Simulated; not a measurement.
**Molecular dynamics of Nb₈Cu₃C₄S₈, charge -1**

Input:

```yaml
crystal:
  lattice:
    - [-3.43811, -5.954982, 0.0]
    - [5.157166, -2.977491, 0.0]
    - [0.0, 0.0, 9.255257]
  atoms:
    - { symbol: Nb, position: [0.72135524, 0.50177638, 0.10672285] }
    - { symbol: Nb, position: [0.45720067, 0.35956955, 0.85106729] }
    - { symbol: Cu, position: [0.73615088, 0.50133941, 0.42719749] }
    - { symbol: C, position: [0.48749855, 0.70025798, 0.98400837] }
    - { symbol: S, position: [0.74185011, 0.53215904, 0.67228486] }
    - { symbol: S, position: [0.47806781, 0.37102087, 0.2876383] }
    - { symbol: Nb, position: [0.46705477, 0.06066057, 0.09546055] }
    - { symbol: Nb, position: [0.22796588, 0.85037645, 0.84870712] }
    - { symbol: Cu, position: [0.52296737, 0.0619169, 0.42946417] }
    - { symbol: C, position: [0.20317953, 0.20283974, 0.98115872] }
    - { symbol: S, position: [0.47870735, 0.02357816, 0.66718742] }
    - { symbol: S, position: [0.24923481, 0.88877514, 0.2822879] }
    - { symbol: Nb, position: [0.22813205, 0.56915861, 0.0923867] }
    - { symbol: Nb, position: [-0.0065994, 0.36630194, 0.85448752] }
    - { symbol: C, position: [-0.04609139, 0.70488986, 0.98051467] }
    - { symbol: S, position: [0.22022029, 0.51687212, 0.66295253] }
    - { symbol: S, position: [-0.01458658, 0.34278218, 0.29260438] }
    - { symbol: Nb, position: [-0.02426273, 0.02865867, 0.11478521] }
    - { symbol: Nb, position: [0.72821472, 0.8757212, 0.85484146] }
    - { symbol: Cu, position: [-0.0255891, -0.00709186, 0.43582888] }
    - { symbol: C, position: [0.72768022, 0.20056283, 0.96920607] }
    - { symbol: S, position: [-0.02968656, 0.02387877, 0.68197251] }
    - { symbol: S, position: [0.73647991, 0.84447532, 0.29843093] }
total_charge: -1
basis:
  ecutwfc: 420.0
kpoints:
  mp_grid: { grid: [1, 2, 1] }
hamiltonian:
  xc: pbe
  dispersion: d3bj
scf:
  occupations: { method: fermi_dirac, width: 0.05 }
  lower_state_search: "off"
md:
  timestep: 1
  n_steps: 230
  ensemble: nvt_nose_hoover
  temperature: 800.0
  initial_velocities: maxwell_boltzmann
  seed: 442707
  nose_hoover: { tau: 200.0, chain_length: 3 }
```

Command:

```bash
$ dft run input.yaml --threads 1 --pin off --max-ram 3072MiB --backend cpu --events-out ev --progress --plain --runs-dir out
```

It goes on from the last frame of an earlier run, with new velocities.

Output, in part (step lines):

```
md step     0: t =     0.00 fs  T =   800.0 K  F+E_penalty+E_count = -64526.05774780 eV  E_kin = 2.274976 eV  conserved = -64523.78277182 eV  (12 SCF iters)
md step     1: t =     1.00 fs  T =   791.7 K  F+E_penalty+E_count = -64526.03427602 eV  E_kin = 2.251480 eV  conserved = -64523.78279605 eV  (8 SCF iters)
md step     2: t =     2.00 fs  T =   780.6 K  F+E_penalty+E_count = -64526.00251574 eV  E_kin = 2.219715 eV  conserved = -64523.78280257 eV  (8 SCF iters)
md step     3: t =     3.00 fs  T =   766.5 K  F+E_penalty+E_count = -64525.96241003 eV  E_kin = 2.179627 eV  conserved = -64523.78278856 eV  (8 SCF iters)
md step     4: t =     4.00 fs  T =   749.5 K  F+E_penalty+E_count = -64525.91423215 eV  E_kin = 2.131493 eV  conserved = -64523.78275272 eV  (8 SCF iters)
md step     5: t =     5.00 fs  T =   730.0 K  F+E_penalty+E_count = -64525.85860474 eV  E_kin = 2.075939 eV  conserved = -64523.78269463 eV  (3 SCF iters)
md step     6: t =     6.00 fs  T =   708.2 K  F+E_penalty+E_count = -64525.79650191 eV  E_kin = 2.013939 eV  conserved = -64523.78261523 eV  (3 SCF iters)
md step     7: t =     7.00 fs  T =   684.6 K  F+E_penalty+E_count = -64525.72923329 eV  E_kin = 1.946803 eV  conserved = -64523.78251669 eV  (3 SCF iters)
[... lines left out ...]
md step   230: t =   230.00 fs  T =   649.7 K  F+E_penalty+E_count = -64525.08632827 eV  E_kin = 1.847472 eV  conserved = -64523.78174410 eV  (9 SCF iters)
```

The steps, from the saved trajectory:

```json
{"time (fs)": "0.0", "T (K)": "800", "potential energy less start (eV)": "0.000", "conserved less start (meV/atom)": "0.00"}
{"time (fs)": "7.0", "T (K)": "685", "potential energy less start (eV)": "0.329", "conserved less start (meV/atom)": "0.01"}
{"time (fs)": "14.0", "T (K)": "524", "potential energy less start (eV)": "0.787", "conserved less start (meV/atom)": "0.05"}
{"time (fs)": "21.0", "T (K)": "510", "potential energy less start (eV)": "0.827", "conserved less start (meV/atom)": "0.04"}
{"time (fs)": "28.0", "T (K)": "614", "potential energy less start (eV)": "0.535", "conserved less start (meV/atom)": "0.01"}
{"time (fs)": "35.0", "T (K)": "661", "potential energy less start (eV)": "0.407", "conserved less start (meV/atom)": "0.01"}
{"time (fs)": "42.0", "T (K)": "661", "potential energy less start (eV)": "0.414", "conserved less start (meV/atom)": "0.03"}
{"time (fs)": "49.0", "T (K)": "703", "potential energy less start (eV)": "0.299", "conserved less start (meV/atom)": "0.02"}
{"time (fs)": "56.0", "T (K)": "738", "potential energy less start (eV)": "0.207", "conserved less start (meV/atom)": "0.00"}
{"time (fs)": "63.0", "T (K)": "694", "potential energy less start (eV)": "0.341", "conserved less start (meV/atom)": "0.02"}
{"time (fs)": "70.0", "T (K)": "630", "potential energy less start (eV)": "0.533", "conserved less start (meV/atom)": "0.03"}
{"time (fs)": "77.0", "T (K)": "634", "potential energy less start (eV)": "0.531", "conserved less start (meV/atom)": "0.03"}
{"time (fs)": "84.0", "T (K)": "676", "potential energy less start (eV)": "0.421", "conserved less start (meV/atom)": "0.01"}
{"time (fs)": "91.0", "T (K)": "681", "potential energy less start (eV)": "0.418", "conserved less start (meV/atom)": "0.01"}
{"time (fs)": "98.0", "T (K)": "630", "potential energy less start (eV)": "0.575", "conserved less start (meV/atom)": "0.01"}
{"time (fs)": "105.0", "T (K)": "545", "potential energy less start (eV)": "0.831", "conserved less start (meV/atom)": "0.04"}
{"time (fs)": "112.0", "T (K)": "543", "potential energy less start (eV)": "0.848", "conserved less start (meV/atom)": "0.05"}
{"time (fs)": "119.0", "T (K)": "678", "potential energy less start (eV)": "0.480", "conserved less start (meV/atom)": "0.02"}
{"time (fs)": "126.0", "T (K)": "776", "potential energy less start (eV)": "0.220", "conserved less start (meV/atom)": "-0.01"}
{"time (fs)": "133.0", "T (K)": "691", "potential energy less start (eV)": "0.484", "conserved less start (meV/atom)": "0.01"}
{"time (fs)": "140.0", "T (K)": "515", "potential energy less start (eV)": "1.001", "conserved less start (meV/atom)": "0.05"}
{"time (fs)": "147.0", "T (K)": "450", "potential energy less start (eV)": "1.201", "conserved less start (meV/atom)": "0.06"}
{"time (fs)": "154.0", "T (K)": "559", "potential energy less start (eV)": "0.909", "conserved less start (meV/atom)": "0.03"}
{"time (fs)": "161.0", "T (K)": "714", "potential energy less start (eV)": "0.491", "conserved less start (meV/atom)": "0.01"}
{"time (fs)": "168.0", "T (K)": "753", "potential energy less start (eV)": "0.409", "conserved less start (meV/atom)": "0.00"}
{"time (fs)": "175.0", "T (K)": "673", "potential energy less start (eV)": "0.668", "conserved less start (meV/atom)": "0.03"}
{"time (fs)": "182.0", "T (K)": "616", "potential energy less start (eV)": "0.856", "conserved less start (meV/atom)": "0.03"}
{"time (fs)": "189.0", "T (K)": "599", "potential energy less start (eV)": "0.930", "conserved less start (meV/atom)": "0.02"}
{"time (fs)": "196.0", "T (K)": "584", "potential energy less start (eV)": "1.002", "conserved less start (meV/atom)": "0.04"}
{"time (fs)": "203.0", "T (K)": "629", "potential energy less start (eV)": "0.900", "conserved less start (meV/atom)": "0.03"}
{"time (fs)": "210.0", "T (K)": "702", "potential energy less start (eV)": "0.725", "conserved less start (meV/atom)": "0.01"}
{"time (fs)": "217.0", "T (K)": "690", "potential energy less start (eV)": "0.795", "conserved less start (meV/atom)": "0.02"}
{"time (fs)": "224.0", "T (K)": "633", "potential energy less start (eV)": "0.990", "conserved less start (meV/atom)": "0.04"}
```

The run went to its last step. The conserved energy stayed within 0.058 meV per atom of its start (net change 0.045 meV per atom), so the integration is sound. The mean temperature of the second half is 20 % below the set value. A run of 0.23 ps of so small a system gives no equilibrium averages. Limits of this set-up: coarse k mesh, charged cell in a uniform background, uncorrected.

Mean squared displacements from the first frame to the last, about the centre of mass: Nb 0.04 Å², Cu 0.41 Å², C 0.04 Å², S 0.07 Å².

Last frame:

```xyz
23
Lattice="-3.4381 -5.9550 0.0000 5.1572 -2.9775 0.0000 0.0000 0.0000 9.2553" Properties=species:S:1:pos:R:3
Nb -0.030 -5.938 0.907
Nb -0.028 -3.827 7.745
Cu 0.570 -5.858 4.217
C 1.907 -4.991 9.087
S 0.324 -6.048 6.387
S 0.280 -3.943 2.507
Nb -1.380 -2.984 0.939
Nb 3.593 -3.883 7.896
Cu -1.541 -2.764 3.741
C 0.129 -1.863 9.009
S -1.540 -3.040 6.285
S 3.684 -3.845 2.418
Nb 1.913 -3.069 0.893
Nb 1.915 -1.262 7.864
C 3.725 -1.921 9.184
S 1.776 -3.052 6.357
S 2.063 -0.983 2.603
Nb 0.240 -0.083 1.028
Nb 1.957 -6.908 7.972
Cu 0.631 0.597 4.239
C -1.706 -5.046 9.072
S 0.250 -0.110 6.200
S 2.156 -6.860 2.601
```

Run time: 18 min on 1 thread of Arm Neoverse V2 (shared host), peak memory 0.81 GiB.
